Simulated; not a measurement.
# TaN: stress in a strained cell, part 2 of 2

Aim: deform TaN (zz strain of -2 %) and compute stress, forces and field gradients with LAPW, PAW and all-electron datasets made for the crystal.

DFT PBEsol; a database cell (COD). «Crystal datasets» are all-electron PAW datasets made for this crystal. The steps go on from the part before.

## 5. Datasets made for this crystal

Input file input.yaml:

```yaml
crystal:
  lattice:
    - [5.1960008669, 0.0, 0.0]
    - [-2.5980004334, 4.4998687488, 0.0]
    - [0.0, 0.0, 2.85278]
  atoms:
    - { symbol: Ta, position: [0.3333333333, 0.6666666667, 0.5] }
    - { symbol: Ta, position: [0.6666666667, 0.3333333333, 0.5] }
    - { symbol: Ta, position: [0.0, 0.0, 0.0] }
    - { symbol: "N", position: [0.39285, 0.0, 0.0] }
    - { symbol: "N", position: [0.60715, 0.60715, 0.0] }
    - { symbol: "N", position: [0.0, 0.39285, 0.0] }
kpoints:
  mp_grid: { grid: [6, 6, 9] }
scf:
  occupations: { method: fermi_dirac, width: 0.01 }
hamiltonian:
  xc: pbesol
  pseudopotentials: { kind: all_electron, datasets: crystal }
output:
  forces: true
  stress: true
  eigenvalues: true
  efg: { contact_densities: true }
```

Started as:

```sh
$ dft run input.yaml --threads 2 --pin off --max-ram 8192MiB --backend cpu --events-out ev --progress --plain --runs-dir out
```

Standard output:

```text
hamiltonian.pseudopotentials.datasets: crystal makes datasets for this crystal and solves the spheres of its atoms anew in each pass: cutoff 520.0 eV, the density's 2080.0 eV; for an error of 0.50 meV an atom under PBE, 3.0 meV for the cell; an energy difference from a run of another recipe may be off by several times the error for the cell, under r2SCAN by more, where some 0.1 meV an atom stays at smaller errors; N in spheres of 0.831 Å, 5 of its electrons in bands; Ta in spheres of 1.201 Å, 27 of its electrons in bands
band count auto-derived: 64 (N_el = 96.0; filled up to band 48; 58 by the electrons, moments and atoms)
Ta: output.efg is read without spin–orbit coupling, which moves field gradients at and beside such atoms by some per cent and up to a factor of two; PAW files take it under magnetization.noncollinear and magnetization.spin_orbit
Engine: dft
Pseudopotentials: kind: all_electron
Pseudopotential: Ta, paw, valence charge 27, recommended cutoff 520 eV (normal), Koelling and Harmon's equation, gaussian nucleus
Pseudopotential: N, paw, valence charge 5, recommended cutoff 520 eV (normal), Koelling and Harmon's equation, gaussian nucleus
Functional definition: PBEsol
  exchange = pbesol_x
  correlation = pbesol_c
Crystal: 6 atoms, lattice volume = 66.702 Å³
Basis set: ecut = 520 eV, 1787 PW (Γ), exchange–correlation on 80×80×48 points (8 copies of the dense FFT grid, shifted against one another)
Bands: 64, of which v1, the nominal top of the filled ones, is band 48 counted from 1 (47 counted from 0)
Symmetry: 12 space group operations
Space group: P-62m (ITA 189), of the structure as read, at distance tolerance 4.1e-5 Å
k-points: 35 of 324 (time reversal used)
Non-local potential: Ta, projectors of the file, l = 0: 2, l = 1: 2, l = 2: 1, l = 3: 2
Non-local potential: N, projectors of the file, l = 0: 1, l = 1: 1
PAW form: soft (Blöchl's): semilocal exchange-correlation on the pseudo side does not see the compensation charge
PAW one-centre angular grid: Ta, 590 points (default); XC on its mesh's 1779 points in the sphere
PAW one-centre angular grid: N, 110 points (default); XC on its mesh's 1895 points in the sphere
Initial density: superposition of atomic densities (neutral atoms: chi_scale 0, normalization atom)
Initial wavefunctions: pseudopotential atomic-orbital guess
Functional: x = pbesol(κ = 0.804, μ = 0.12345679012345678), c = pbesol(β = 0.046)
iter 1 solved again at ethr=3.48e-2 eV; its pass at ethr=1.00e-1 eV (dr2=3.34e1 eV) is discarded
SCF iter   1: F=—  HF=-1277800.650810 eV  |F-HF|=—  |Δ(HF+E_count)|=         —  Δρ=2.04e-1  dr2=3.25e1  ethr=3.48e-2  ⟨swp⟩=2.0  Hψ=10574  notcnv=0
preconditioner: auto → Kerker (q_TF=auto, 2.899 Å⁻¹)  [metal: Δε(μ)=0.025 eV  Ē_g=23.370 eV  σ=0.010 eV  W_gap=0.49  n_scr=32 (ndim 8)  ℏωp=43.1 eV  f_vac=0.000  D(μ)=2.22/eV (n_scr^D=14)]
SCF iter   2: F=—  HF=-1277793.272824 eV  |F-HF|=—  |Δ(HF+E_count)|=    7.38e0  Δρ=7.15e-2  dr2=4.26e0  ethr=3.39e-2  ⟨swp⟩=3.1  Hψ=4865  notcnv=0
preconditioner: auto → Resta (q_TF=auto, 2.899 Å⁻¹)  ε∞=4.3  [insulator: Δε(μ)=0.035 eV  Ē_g=23.811 eV  σ=0.010 eV  W_gap=0.59  n_scr=32 (ndim 8)  ℏωp=43.1 eV  f_vac=0.000  D(μ)=2.29/eV (n_scr^D=14)  ε∞_Penn≈4.3]
iter 3 solved again at ethr=3.51e-4 eV; its pass at ethr=4.43e-3 eV (dr2=3.37e-1 eV) is discarded
SCF iter   3: F=—  HF=-1277791.996491 eV  |F-HF|=—  |Δ(HF+E_count)|=    1.28e0  Δρ=3.34e-2  dr2=3.39e-1  ethr=3.51e-4  ⟨swp⟩=2.1  Hψ=9832  notcnv=0  defer=1
SCF iter   4: F=—  HF=-1277791.981115 eV  |F-HF|=—  |Δ(HF+E_count)|=   1.54e-2  Δρ=1.33e-2  dr2=4.88e-2  ethr=3.51e-4  ⟨swp⟩=3.1  Hψ=5657  notcnv=0
SCF iter   5: F=—  HF=-1277791.975883 eV  |F-HF|=—  |Δ(HF+E_count)|=   5.23e-3  Δρ=2.75e-3  dr2=4.25e-3  ethr=5.09e-5  ⟨swp⟩=3.1  Hψ=6059  notcnv=0
SCF iter   6: F=—  HF=-1277791.976039 eV  |F-HF|=—  |Δ(HF+E_count)|=   1.56e-4  Δρ=7.81e-4  dr2=2.98e-4  ethr=4.43e-6  ⟨swp⟩=3.1  Hψ=5344  notcnv=0
SCF iter   7: F=—  HF=-1277791.975994 eV  |F-HF|=—  |Δ(HF+E_count)|=   4.47e-5  Δρ=3.27e-4  dr2=9.70e-5  ethr=3.10e-7  ⟨swp⟩=3.0  Hψ=4972  notcnv=0
SCF iter   8: F=—  HF=-1277791.975955 eV  |F-HF|=—  |Δ(HF+E_count)|=   3.92e-5  Δρ=1.30e-4  dr2=7.20e-6  ethr=1.01e-7  ⟨swp⟩=3.0  Hψ=4959  notcnv=0
SCF iter   9: F=—  HF=-1277791.975943 eV  |F-HF|=—  |Δ(HF+E_count)|=   1.22e-5  Δρ=3.76e-5  dr2=1.18e-6  ethr=7.50e-9  ⟨swp⟩=3.0  Hψ=4094  notcnv=0
SCF iter  10: F=-1277791.975943 eV  HF=-1277791.975943 eV  |F-HF|=1.28e-8  |Δ(HF+E_count)|=   1.53e-7  Δρ=7.46e-6  dr2=3.55e-8  ethr=1.23e-9  ⟨swp⟩=2.5  Hψ=3942  notcnv=0
SCF 1 converged in 10 iterations: F = -1277791.975942 eV  dr2 = 3.55e-8
  Residual-converged pass: ⟨swp⟩=4.0  Hψ=4755  notcnv=0  max |occ|·‖R‖ = 6.5e-6 eV (tolerance 6.7e-6 eV)  dr2=3.43e-8  dr2_onsite=3.04e-8  max |Δocc| = 7.8e-10
SCF converged after 10 iterations
Free energy (F): -1277791.975942 eV
Harris-Foulkes:  -1277791.975942 eV  (|F-HF|=1.28e-8)
Internal energy: -1277791.975505 eV  (E = F + TS)
E sigma→0 (E₀):  -1277791.975724 eV
Entropy (-TS):   -0.000437 eV (-0.073 meV/atom)
Past the cutoff: the bands carry plane waves up to 1.75 times it, of which those up to 1.5 times it add -0.000261 eV an atom, each by itself; the spheres take 0.000178 eV an atom off the energy for waves past 1.75 times it
By the cutoff:   a pressure is off by up to 0.007 GPa (1.2 times the spheres' own share and the shells' term, over an atom's volume, and 0.004 GPa: a bound that held against runs at twice the plane waves)
Past the cutoffs: a stress includes 0.0023 GPa for waves and charges beyond them, in addition to the slope of what the spheres take
In the spheres:  the bands' charges fall short by 1.2e-6 e at most (sound up to 1e-3)
Fermi energy:    25.043462 eV
--- Per-component energies (eV) ---
  The terms above E_closure are by the made datasets' own strengths, without shells solved beside the bands.
--- Forces (eV/Å), atoms counted from 1 ---
  atom   1  Ta     0.00000000    -0.00000000     0.00000000
  atom   2  Ta    -0.00000000     0.00000000     0.00000000
  atom   3  Ta    -0.00000000     0.00000000     0.00000000
  atom   4  N     -0.03827931     0.00000000     0.00000000
  atom   5  N      0.01913965     0.03315085     0.00000000
  atom   6  N      0.01913965    -0.03315085     0.00000000
  max |Σ_I F_I| component: 4.37e-16 eV/Å
--- Stress (GPa, compression-positive) ---
        0.356582       0.000000       0.000000
        0.000000       0.356582       0.000000
        0.000000       0.000000       8.933124
  P = ⅓ Tr σ = 3.2154 GPa (32.154 kbar)
--- PAW observables at the nuclei: V_zz in 10²¹ V/m², potentials from the cell's mean, atoms counted from 1 ---
  atom   1  Ta V_zz =   -20.218168   η = 0.0000   by run symmetry: allowed
            electrostatic potential = -14497.086661 V   contact ρ = 8140154.192295 e/Å³
  atom   2  Ta V_zz =   -20.218168   η = 0.0000   by run symmetry: allowed
            electrostatic potential = -14497.086661 V   contact ρ = 8140154.192295 e/Å³
  atom   3  Ta V_zz =    +8.326463   η = 0.0000   by run symmetry: allowed
            electrostatic potential = -14497.654958 V   contact ρ = 8140215.821524 e/Å³
  atom   4  N  V_zz =    -1.243549   η = 0.1225   by run symmetry: allowed
            electrostatic potential = -527.907948 V   contact ρ = 1404.110434 e/Å³
  atom   5  N  V_zz =    -1.243549   η = 0.1225   by run symmetry: allowed
            electrostatic potential = -527.907948 V   contact ρ = 1404.110434 e/Å³
  atom   6  N  V_zz =    -1.243549   η = 0.1225   by run symmetry: allowed
            electrostatic potential = -527.907948 V   contact ρ = 1404.110434 e/Å³
--- Band table (eV; the first three rows and the last of 35) ---
  k-point 0: bands = ["-44.1999", "-44.1539", "-43.5636", "-11.0745", "-11.0745", "-10.7111", "-10.7111", "-10.4594", "-10.3486", "-10.2519", "-10.2519", "-9.5411", "4.0233", "4.0249", "4.0249", "4.0473", "4.0480", "4.0480", "4.0482", "4.0482", "4.0597", "4.0597", "4.0812", "4.0849", "4.0950", "4.1138", "4.5815", "4.6207", "4.6498", "4.6498", "4.6554", "4.6554", "4.7200", "6.6509", "9.4157", "9.4157", "15.4873", "18.3422", "18.3422", "18.4259", "19.3552", "19.3552", "19.8748", "19.8748", "20.7815", "21.8335", "22.9459", "24.0655", "24.0655", "25.8304", "25.8304", "26.6435", "27.1448", "27.1448", "27.4707", "28.4094", "28.4094", "30.4539"]
  k-point 1: bands = ["-44.1931", "-44.1473", "-43.5577", "-11.0537", "-11.0537", "-10.6897", "-10.6897", "-10.5877", "-10.4639", "-10.2491", "-10.2491", "-9.6399", "4.0264", "4.0264", "4.0269", "4.0465", "4.0465", "4.0478", "4.0542", "4.0542", "4.0579", "4.0579", "4.0814", "4.0850", "4.0874", "4.1065", "4.5838", "4.6210", "4.6487", "4.6487", "4.6590", "4.6590", "4.7127", "6.8980", "9.3509", "9.3509", "15.9311", "18.1479", "18.1479", "18.6510", "19.1667", "19.1667", "19.8341", "19.8341", "20.1644", "22.2076", "23.5883", "23.6237", "23.6237", "26.3744", "26.3744", "26.8722", "27.1745", "27.1745", "27.7049", "28.4457", "28.4457", "30.3173"]
  k-point 2: bands = ["-44.1758", "-44.1306", "-43.5428", "-11.0005", "-11.0005", "-10.9011", "-10.7474", "-10.6332", "-10.6332", "-10.2444", "-10.2444", "-9.8838", "4.0229", "4.0229", "4.0340", "4.0492", "4.0502", "4.0502", "4.0567", "4.0567", "4.0672", "4.0672", "4.0691", "4.0820", "4.0853", "4.0893", "4.5882", "4.6217", "4.6459", "4.6459", "4.6681", "4.6681", "4.6955", "7.5544", "9.1765", "9.1765", "17.1048", "17.6136", "17.6136", "18.3426", "18.9248", "18.9248", "19.6208", "19.6208", "19.7086", "23.1793", "23.1793", "23.5475", "24.9966", "26.4873", "26.4873", "27.2841", "27.2841", "27.5382", "28.3182", "28.9420", "28.9420", "30.0884"]
  k-point 34: bands = ["-44.1211", "-44.1211", "-43.5146", "-11.3671", "-11.3671", "-10.9668", "-10.7072", "-10.7072", "-10.4601", "-10.2944", "-10.2365", "-10.2365", "3.9967", "4.0187", "4.0187", "4.0507", "4.0562", "4.0562", "4.0631", "4.0631", "4.0667", "4.0667", "4.0802", "4.0893", "4.0893", "4.0937", "4.5903", "4.6225", "4.6404", "4.6404", "4.6675", "4.6849", "4.6849", "8.4971", "9.1858", "9.1858", "16.7493", "16.7493", "17.6551", "17.7167", "17.7167", "18.2647", "18.4429", "20.8525", "20.8525", "22.5364", "22.5364", "23.4171", "27.3582", "27.3582", "27.5615", "27.9056", "27.9056", "28.8587", "29.2604", "29.2604", "30.7156", "31.2979"]
```

Wall time 67 s (2 threads of Arm Neoverse V2, shared host); peak memory 1.4 GiB.

Read from it: pressure 3.22 GPa; no gap; largest force 0.038 eV/Å; Vzz Ta1 -20.22 (η = 0.00), Ta3 8.33 (η = 0.00), N4 -1.24 (η = 0.12) (10²¹ V/m²).

## 6. Stress and forces compared

Stress (GPa, compression positive):

| method | xx | yy | zz | yz | xz | xy |
| --- | --- | --- | --- | --- | --- | --- |
| LAPW | 0.36 | 0.36 | 8.94 | 0.00 | 0.00 | 0.00 |
| PAW | 0.45 | 0.45 | 9.01 | 0.00 | 0.00 | 0.00 |
| crystal datasets | 0.36 | 0.36 | 8.93 | 0.00 | 0.00 | 0.00 |

Forces (eV/Å):

```csv
atom,LAPW x,LAPW y,LAPW z,PAW x,PAW y,PAW z,crystal datasets x,crystal datasets y,crystal datasets z
Ta1,0.000,0.000,0.000,0.000,0.000,0.000,0.000,0.000,0.000
Ta2,0.000,0.000,0.000,0.000,0.000,0.000,0.000,0.000,0.000
Ta3,0.000,0.000,0.000,0.000,0.000,0.000,0.000,0.000,0.000
N4,-0.038,0.000,0.000,-0.025,0.000,0.000,-0.038,0.000,0.000
N5,0.019,0.033,0.000,0.013,0.022,0.000,0.019,0.033,0.000
N6,0.019,-0.033,0.000,0.013,-0.022,0.000,0.019,-0.033,0.000
```

| method | pressure (GPa) | largest force (eV/Å) | Vzz Ta1 (10²¹ V/m²) | Vzz Ta3 (10²¹ V/m²) | Vzz N4 (10²¹ V/m²) | SCF cycles, all passes |
| --- | --- | --- | --- | --- | --- | --- |
| LAPW | 3.22 | 0.038 | – | – | – | 11 |
| PAW | 3.31 | 0.025 | -22.08 | 11.34 | -1.28 | 7 |
| crystal datasets | 3.22 | 0.038 | -20.22 | 8.33 | -1.24 | 10 |

## 7. Outcome

What follows sums up all 2 parts.

| quantity | value |
| --- | --- |
| pressure | LAPW 3.22, PAW 3.31, crystal datasets 3.22 GPa |
| largest shear or deviatoric stress (LAPW) | 5.72 GPa |

The largest part of the stress beyond the pressure is 5.72 GPa in size, in the zz component; the atoms are carried along and not relaxed. No run of the undeformed cell stands beside it, so the pressure holds what the given cell had before the change. PAW: stress within 0.10 GPa of LAPW, forces within 13 meV/Å. Crystal datasets: stress within 0.01 GPa of LAPW, forces within 1 meV/Å. Spin-orbit coupling is left out, though the cell holds Ta; in elements this heavy it can shift bands and gaps by tenths of an eV.
